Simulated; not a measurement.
# WCl3F: a trial structure relaxed, part 3 of 3

Where does this trial cell of WCl3F go when cell and atoms are let free?

DFT PBE, scalar-relativistic, plane waves, PAW. Earlier steps stand in the parts before.

## (4) Final relaxation

The end of the coarse run is made exact in the group found at a tolerance of 0.06 Å and reduced to its primitive cell.

Contents of input.yaml:

```yaml
crystal:
  lattice:
    - [8.1458090684, 0.0, 0.0]
    - [0.0, 8.1458090684, 0.0]
    - [0.0, 0.0, 3.9068866244]
  atoms:
    - { symbol: W, position: [0.0, 0.5, 0.5], spin: 2.29 }
    - { symbol: W, position: [0.5, 0.0, 0.5], spin: 2.29 }
    - { symbol: Cl, position: [0.6297011091, 0.1297011091, 0.0] }
    - { symbol: Cl, position: [0.8702988909, 0.6297011091, 0.0] }
    - { symbol: Cl, position: [0.1297011091, 0.3702988909, 0.0] }
    - { symbol: Cl, position: [0.3702988909, 0.8702988909, 0.0] }
    - { symbol: Cl, position: [0.0, 0.0, 0.5] }
    - { symbol: Cl, position: [0.5, 0.5, 0.5] }
    - { symbol: F, position: [0.0, 0.0, 0.0] }
    - { symbol: F, position: [0.5, 0.5, 0.0] }
basis:
  ecutwfc: 420
kpoints:
  mp_grid: { grid: [6, 6, 10] }
hamiltonian:
  xc: pbe
scf:
  occupations: { method: gaussian, width: 0.1 }
output:
  forces: true
  stress: true
  eigenvalues: true
  populations: true
magnetization:
  spin_polarized: true
relax:
  adjacent_minimum: "off"
  f_tol: 0.01
  max_steps: 80
  cell: { stress_tol: 0.05 }
```

Command:

```bash
dft run input.yaml --threads 1 --pin off --max-ram 2560MiB --backend cpu --events-out ev --progress --plain --runs-dir out
```

Log:

```text
Warning: RAYON_NUM_THREADS=1 ignored (pool sized by the plan → 1); use --threads N
Engine: dft, x86_64-unknown-linux-gnu
Pseudopotentials: kind: paw
Pseudopotential: W, paw, valence charge 14, recommended cutoff 420 eV (normal), W.paw
Pseudopotential: Cl, paw, valence charge 7, recommended cutoff 420 eV (normal), Cl.paw
Pseudopotential: F, paw, valence charge 7, recommended cutoff 420 eV (normal), F.paw
Functional definition: PBE
  parameter kappa = 0.804
  parameter beta = 0.06672455060314922
  exchange = pbe_x(kappa = kappa, mu = beta*pi^2/3)
  correlation = pbe_c(beta = beta)
Crystal: 10 atoms, lattice volume = 259.238 Å³
Basis set: ecut = 420 eV, 5069 PW (Γ), exchange–correlation on 120×120×54 points (8 copies of the dense FFT grid, shifted against one another)
Bands: 55, of which v1, the nominal top of the filled ones, is band 42 counted from 1 (41 counted from 0)
Symmetry: 16 space group operations
Space group: P4/mbm (ITA 127), of the structure as read, at distance tolerance 6.4e-5 Å
Magnetic group: BNS 127.387 (UNI 1047), of the structure as read, at distance tolerance 6.4e-5 Å
k-points: 60 of 360
Non-local potential: W, projectors of the file, l = 0: 3, l = 1: 2, l = 2: 2, l = 3: 1
Non-local potential: Cl, projectors of the file, l = 0: 2, l = 1: 2, l = 2: 2
Non-local potential: F, projectors of the file, l = 0: 2, l = 1: 2, l = 2: 1
PAW form: soft (Blöchl's): semilocal exchange-correlation on the pseudo side does not see the compensation charge
PAW one-centre angular grid: W, 590 points (default); XC on 64 Gauss nodes
PAW one-centre angular grid: Cl, 110 points (default); XC on 64 Gauss nodes
PAW one-centre angular grid: F, 110 points (default); XC on 64 Gauss nodes
Starting moments: Σ|m| = 4.58 μB on 2 of 10 sites
Initial wavefunctions: pseudopotential atomic-orbital guess
Functional: x = pbe(κ = 0.804, μ = 0.2195149727645171), c = pbe(β = 0.06672455060314922)
SCF iter   1: F=—  HF=-28864.969545 eV  |F-HF|=—  |Δ(HF+E_count)|=         —  Δρ=9.88e-2 (↑9.67e-2 ↓9.88e-2)  dr2=1.85e2  dr2_m=3.56e-1  M=3.767 μB ∫|m|=4.004 μB  β_m=0.30  ethr=3.10e-3  ⟨swp⟩=7.5  Hψ=27935  notcnv=0  defer=11
Mixer restart at iter 1: flushing history
preconditioner: auto → Kerker (q_TF=auto, 2.261 Å⁻¹)  [metal: Δε(μ)=0.000 eV  Ē_g=9.404 eV  σ=0.100 eV  W_gap=0.00  n_scr=50 (ndim 8)  ℏωp=19.0 eV  f_vac=0.100  D(μ)=11.10/eV (n_scr^D=94)]
spin=Collinear: Kerker preconditioning applied to the charge; magnetization (m = ρ↑ − ρ↓) channel mixes plain (no charge-response kernel on spin).
SCF iter   2: F=—  HF=-28859.084518 eV  |F-HF|=—  |Δ(HF+E_count)|=    5.89e0  Δρ=4.12e-2 (↑4.12e-2 ↓3.84e-2)  dr2=1.56e1  dr2_m=3.25e-1  M=5.817 μB ∫|m|=5.885 μB  β_m=0.29  ethr=3.10e-3  ⟨swp⟩=3.7  Hψ=16823  notcnv=0  defer=624
SCF iter   3: F=—  HF=-28857.255617 eV  |F-HF|=—  |Δ(HF+E_count)|=    1.83e0  Δρ=2.37e-2 (↑2.37e-2 ↓2.06e-2)  dr2=4.62e0  dr2_m=2.67e-1  M=6.260 μB ∫|m|=6.318 μB  β_m=0.43  ethr=3.10e-3  ⟨swp⟩=2.7  Hψ=13175  notcnv=0  defer=430
SCF iter   4: F=—  HF=-28856.923710 eV  |F-HF|=—  |Δ(HF+E_count)|=   3.32e-1  Δρ=1.01e-2 (↑9.28e-3 ↓1.01e-2)  dr2=5.47e-1  dr2_m=1.40e-1  M=7.117 μB ∫|m|=7.183 μB  β_m=0.63  ethr=3.10e-3  ⟨swp⟩=2.1  Hψ=12258  notcnv=0  defer=414
SCF iter   5: F=—  HF=-28857.393517 eV  |F-HF|=—  |Δ(HF+E_count)|=   4.70e-1  Δρ=2.53e-3 (↑2.35e-3 ↓2.53e-3)  dr2=1.18e-1  dr2_m=5.16e-3  M=7.229 μB ∫|m|=7.407 μB  β_m=0.68  ethr=6.52e-4  ⟨swp⟩=2.3  Hψ=12389  notcnv=0  defer=456
SCF iter   6: F=—  HF=-28857.397708 eV  |F-HF|=—  |Δ(HF+E_count)|=         —  Δρ=2.06e-3 (↑2.06e-3 ↓1.70e-3)  dr2=2.12e-2  dr2_m=3.28e-3  M=7.141 μB ∫|m|=7.373 μB  β_m=0.68  ethr=1.41e-4  ⟨swp⟩=1.9  Hψ=8478  notcnv=0  defer=456
Mixer restart at iter 6: flushing history
SCF iter   7: F=—  HF=-28857.401161 eV  |F-HF|=—  |Δ(HF+E_count)|=   3.45e-3  Δρ=9.22e-4 (↑9.22e-4 ↓8.04e-4)  dr2=9.34e-3  dr2_m=4.13e-4  M=7.173 μB ∫|m|=7.409 μB  β_m=0.82  ethr=2.53e-5  ⟨swp⟩=2.2  Hψ=9301  notcnv=0  defer=456
SCF iter   8: F=—  HF=-28857.403204 eV  |F-HF|=—  |Δ(HF+E_count)|=   2.04e-3  Δρ=5.53e-4 (↑5.53e-4 ↓5.29e-4)  dr2=4.07e-3  dr2_m=2.13e-4  M=7.187 μB ∫|m|=7.427 μB  β_m=0.91  ethr=1.11e-5  ⟨swp⟩=2.2  Hψ=10003  notcnv=0  defer=456
SCF iter   9: F=—  HF=-28857.404652 eV  |F-HF|=—  |Δ(HF+E_count)|=   1.45e-3  Δρ=6.90e-4 (↑6.90e-4 ↓3.22e-4)  dr2=1.67e-3  dr2_m=2.48e-4  M=7.202 μB ∫|m|=7.447 μB  β_m=0.84  ethr=4.84e-6  ⟨swp⟩=2.0  Hψ=10436  notcnv=0  defer=456
SCF iter  10: F=—  HF=-28857.405060 eV  |F-HF|=—  |Δ(HF+E_count)|=   4.08e-4  Δρ=4.90e-4 (↑2.83e-4 ↓4.90e-4)  dr2=4.22e-4  dr2_m=3.11e-4  M=7.249 μB ∫|m|=7.491 μB  β_m=0.92  ethr=1.99e-6  ⟨swp⟩=2.0  Hψ=10805  notcnv=0  defer=456
SCF iter  11: F=—  HF=-28857.406023 eV  |F-HF|=—  |Δ(HF+E_count)|=         —  Δρ=5.32e-4 (↑4.25e-4 ↓5.32e-4)  dr2=1.38e-4  dr2_m=5.27e-4  M=7.307 μB ∫|m|=7.548 μB  β_m=0.92  ethr=5.02e-7  ⟨swp⟩=2.0  Hψ=10610  notcnv=0  defer=452
Mixer restart at iter 11: flushing history
SCF iter  12: F=—  HF=-28857.406088 eV  |F-HF|=—  |Δ(HF+E_count)|=   6.49e-5  Δρ=2.63e-4 (↑2.25e-4 ↓2.63e-4)  dr2=9.02e-5  dr2_m=1.33e-4  M=7.324 μB ∫|m|=7.565 μB  β_m=0.96  ethr=1.65e-7  ⟨swp⟩=2.1  Hψ=10599  notcnv=0  defer=452
SCF iter  13: F=—  HF=-28857.406121 eV  |F-HF|=—  |Δ(HF+E_count)|=   3.28e-5  Δρ=1.38e-4 (↑1.15e-4 ↓1.38e-4)  dr2=1.13e-4  dr2_m=7.26e-6  M=7.336 μB ∫|m|=7.577 μB  β_m=0.79  ethr=1.07e-7  ⟨swp⟩=2.2  Hψ=10793  notcnv=0  defer=452
SCF iter  14: F=—  HF=-28857.406097 eV  |F-HF|=—  |Δ(HF+E_count)|=   2.38e-5  Δρ=6.52e-5 (↑4.42e-5 ↓6.52e-5)  dr2=1.14e-5  dr2_m=4.01e-6  M=7.334 μB ∫|m|=7.575 μB  β_m=0.88  ethr=1.07e-7  ⟨swp⟩=2.0  Hψ=10489  notcnv=0  defer=452
SCF iter  15: F=—  HF=-28857.405960 eV  |F-HF|=—  |Δ(HF+E_count)|=   1.37e-4  Δρ=2.30e-5 (↑1.94e-5 ↓2.30e-5)  dr2=3.41e-6  dr2_m=3.31e-7  M=7.331 μB ∫|m|=7.572 μB  β_m=0.94  ethr=1.35e-8  ⟨swp⟩=2.0  Hψ=10700  notcnv=0  defer=452
SCF iter  16: F=—  HF=-28857.405961 eV  |F-HF|=—  |Δ(HF+E_count)|=   1.57e-6  Δρ=5.99e-6 (↑5.80e-6 ↓5.99e-6)  dr2=8.43e-8  dr2_m=6.79e-8  M=7.331 μB ∫|m|=7.572 μB  β_m=0.92  ethr=4.06e-9  ⟨swp⟩=2.0  Hψ=9980  notcnv=0  defer=452
SCF iter  17: F=—  HF=-28857.405961 eV  |F-HF|=—  |Δ(HF+E_count)|=   4.68e-8  Δρ=1.87e-6 (↑1.78e-6 ↓1.87e-6)  dr2=6.84e-8  dr2_m=1.94e-9  M=7.331 μB ∫|m|=7.572 μB  β_m=0.96  ethr=1.00e-10  ⟨swp⟩=2.0  Hψ=10452  notcnv=0  defer=452
SCF iter  18: F=-28857.405961 eV  HF=-28857.405961 eV  |F-HF|=4.62e-10  |Δ(HF+E_count)|=   9.53e-9  Δρ=4.71e-7 (↑4.71e-7 ↓3.49e-7)  dr2=3.43e-9  dr2_m=5.47e-11  M=7.331 μB ∫|m|=7.572 μB  ethr=8.14e-11  ⟨swp⟩=10.2  Hψ=25589  notcnv=0
SCF 1 converged in 18 iterations: F = -28857.405961 eV  dr2 = 3.43e-9
relax step   1: F+E_penalty+E_count = -28857.40596121 eV  Δ(F+E_penalty+E_count) = +0.000e0 eV  max|allowed force component| = 9.863e-3 eV/Å  Δτ_max = 0.0000 Å  P = +0.232 GPa  Ω = 259.238 Å³  (18 SCF iters, dr2 threshold 1.00e-7 eV, accepted)
[... 19 lines left out ...]
relax step   2: F+E_penalty+E_count = -28857.41021498 eV  Δ(F+E_penalty+E_count) = -4.254e-3 eV  max|allowed force component| = 1.184e-2 eV/Å  Δτ_max = 0.0151 Å  P = +0.030 GPa  Ω = 265.450 Å³  energy of the carried Pulay correction = -4.599e-3 eV  (9 SCF iters, dr2 threshold 2.97e-7 eV, accepted)
[... 15 lines left out ...]
relax step   3: F+E_penalty+E_count = -28857.40931545 eV  Δ(F+E_penalty+E_count) = +8.995e-4 eV  max|allowed force component| = 2.263e-2 eV/Å  Δτ_max = 0.0060 Å  P = -0.066 GPa  Ω = 270.119 Å³  energy of the carried Pulay correction = -8.156e-3 eV  (9 SCF iters, dr2 threshold 1.25e-7 eV, accepted)
[... 11 lines left out ...]
relax step   4: F+E_penalty+E_count = -28857.40914473 eV  Δ(F+E_penalty+E_count) = +1.707e-4 eV  max|allowed force component| = 8.831e-3 eV/Å  Δτ_max = 0.0047 Å  P = +0.009 GPa  Ω = 270.547 Å³  energy of the carried Pulay correction = -8.469e-3 eV  (7 SCF iters, dr2 threshold 3.20e-8 eV, accepted)
[... 14 lines left out ...]
relax step   5: F+E_penalty+E_count = -28857.42107834 eV  Δ(F+E_penalty+E_count) = -1.193e-2 eV  max|allowed force component| = 8.815e-3 eV/Å  Δτ_max = 0.0000 Å  P = +0.088 GPa  Ω = 270.547 Å³  stress off target by 1.11e-1 GPa  SCF on the basis re-selected at this cell (its energy is not comparable with the rows above)  (10 SCF iters)
basis re-selected at this cell: Δ(F+E_penalty+E_count) = -1.193e-2 eV, ΔP = +0.079 GPa vs the last step (what re-selecting the basis moved, of the pressure what is left beyond the Pulay correction that the steps carried, after the strain that the cell walked since its last selection, with what the two solves' SCF thresholds leave and, on support functions, any second-order correction that the steps lacked; it is no measure of the basis error at this ecutwfc). This SCF's stress stands 1.11e-1 GPa from its target on what of the cell is left free (relax.cell.stress_tol is 5.00e-2 GPa) and its largest allowed force component is 8.82e-3 eV/Å (relax.f_tol is 1.00e-2 eV/Å): not within both, so this SCF does not close the relaxation
Crystal: 10 atoms, lattice volume = 273.928 Å³
Basis set: ecut = 420 eV, 5345 PW (Γ), exchange–correlation on 120×120×54 points (8 copies of the dense FFT grid, shifted against one another)
iter 1 solved again at ethr=5.34e-6 eV; its pass at ethr=3.10e-3 eV (dr2=4.48e-3 eV) is discarded
SCF iter   1: F=—  HF=-28857.419873 eV  |F-HF|=—  |Δ(HF+E_count)|=         —  Δρ=6.56e-4 (↑6.14e-4 ↓6.56e-4)  dr2=4.35e-3  dr2_m=3.32e-4  M=7.462 μB ∫|m|=7.700 μB  β_m=0.65  ethr=5.34e-6  ⟨swp⟩=1.3  Hψ=28030  notcnv=0
preconditioner: auto → none  [metal: Δε(μ)=0.006 eV  Ē_g=9.035 eV  σ=0.100 eV  W_gap=0.03  n_scr=38 (ndim 8)  ℏωp=17.9 eV  f_vac=0.166  D(μ)=5.69/eV (n_scr^D=38)]
SCF iter   2: F=—  HF=-28857.421337 eV  |F-HF|=—  |Δ(HF+E_count)|=   1.46e-3  Δρ=1.22e-3 (↑1.01e-3 ↓1.22e-3)  dr2=1.38e-2  dr2_m=6.66e-4  M=7.544 μB ∫|m|=7.776 μB  β_m=0.26  ethr=5.18e-6  ⟨swp⟩=2.0  Hψ=11560  notcnv=0  recentre
Step cancelled. What follows is not a result of the run: it is the report of the last solve that finished, which converged after 10 SCF iterations.
Magnetization: 7.4679 μB (45.7340 up, 38.2660 down)
Absolute magnetization: 7.6997 μB (∫|ρ↑−ρ↓|, with the PAW one-centre terms)
Spin contamination: 0.0502 ħ² per cell (⟨S²⟩ above its minimum at these occupations)
Per-site moments (μB) at R_I (Å): [(2.1179008340136427, 1.0147323434131064), (2.117900834013642, 1.0147323434131064), (0.009225013023485547, 1.0147323434131064), (0.00922501302348548, 1.0147323434131064), (0.0092250130234855, 1.0147323434131066), (0.009225013023485393, 1.0147323434131066), (0.0973842090177849, 0.8036005832908678), (0.09738420901778558, 0.8036005832908678), (0.02984564425782425, 0.8036005832908678), (0.029845644257824225, 0.8036005832908678)]
Free energy (F): -28857.421078 eV
Harris-Foulkes:  -28857.421078 eV  (|F-HF|=1.27e-10)
Internal energy: -28857.392872 eV  (E = F + TS)
E sigma→0 (E₀):  -28857.406975 eV
Entropy (-TS):   -0.028206 eV (-2.821 meV/atom)
Fermi energy:    3.441456 eV
--- Per-component energies (eV) ---
  E_band       = -938.431120
  E_kinetic    = 2265.692125
  E_local      = -6474.882459  (includes V_loc(G=0)·N_el)
  E_nonlocal   = 326.419129
  E_hartree    = 2353.385336
  E_xc         = -1324.945212
  E_vxc        = -1399.267882  (∫ρ·V_xc dr)
  E_paw        = -21481.194406  (= ΣΔE_a)
  E_vpaw       = -363.167205  (= ΣTr[D̂ρ^β])
  E_aug_tail   = 0.004448  (compensation charges beyond the density's cutoff)
  E_ewald      = -4521.871833
  E_smearing   = -0.028206  (= −TS)
  E_closure    = 0.000000  (closes the sum)
  Σ components = -28857.421078   (vs F -28857.421078, Δ=0.00e0)
--- Forces (eV/Å), atoms counted from 1 ---
  atom   1  W     -0.00000000    -0.00000000     0.00000000
  atom   2  W      0.00000000    -0.00000000     0.00000000
  atom   3  Cl     0.00881536     0.00881536    -0.00000000
  atom   4  Cl    -0.00881536     0.00881536     0.00000000
  atom   5  Cl     0.00881536    -0.00881536    -0.00000000
  atom   6  Cl    -0.00881536    -0.00881536     0.00000000
  atom   7  Cl    -0.00000000     0.00000000     0.00000000
  atom   8  Cl     0.00000000    -0.00000000     0.00000000
  atom   9  F     -0.00000000    -0.00000000     0.00000000
  atom  10  F     -0.00000000     0.00000000     0.00000000
  max |Σ_I F_I| component: 1.34e-29 eV/Å
--- Stress (GPa, compression-positive) ---
        0.111382      -0.000000       0.000000
       -0.000000       0.111382       0.000000
        0.000000       0.000000       0.040348
  P = ⅓ Tr σ = 0.0877 GPa (0.877 kbar)
--- Band table (eV; the first three rows and the last of 120) ---
  k-point 0 ↑: bands = ["-71.5122", "-71.5122", "-36.0149", "-36.0149", "-35.9654", "-35.9654", "-35.8986", "-35.8986", "-19.6843", "-19.6837", "-13.2663", "-13.2416", "-12.3792", "-12.3792", "-10.1850", "-10.1818", "-4.7689", "-4.7663", "-3.0232", "-2.9218", "-2.6984", "-2.6984", "-1.6009", "-1.6009", "-1.1614", "-1.1614", "-0.9173", "-0.8916", "-0.7622", "-0.6531", "-0.2120", "-0.2120", "0.3718", "0.3718", "2.0962", "2.1306", "2.2600", "2.2966", "2.4287", "2.4287", "2.4436", "2.4436", "2.4742", "2.4742", "3.4977", "3.5010", "6.4391", "6.4391", "6.8100", "7.2888", "7.2983", "7.6848", "7.8810", "7.8810", "9.1526"]
[... 3 lines left out ...]
End of that report.
Error: SIGTERM received: cancelled by the caller after 2 completed SCF iterations
```

Run time: 18 min. Hardware: 1 thread of Intel Xeon Platinum 8259CL at 2.50GHz (Skylake/Cascade Lake), shared host.

The run hit its time limit, so its numbers aren't used.

## (5) Outcome

This closing draws on all 3 parts.

| quantity | value |
| --- | --- |
| probe | converged |
| probe-spin | converged |
| rough0 | converged |
| relax | timeout |

**Reading.** The session ends without a relaxed structure, so no property of the compound can be read from it. The shortest distance in the guess is 2.40 Å.
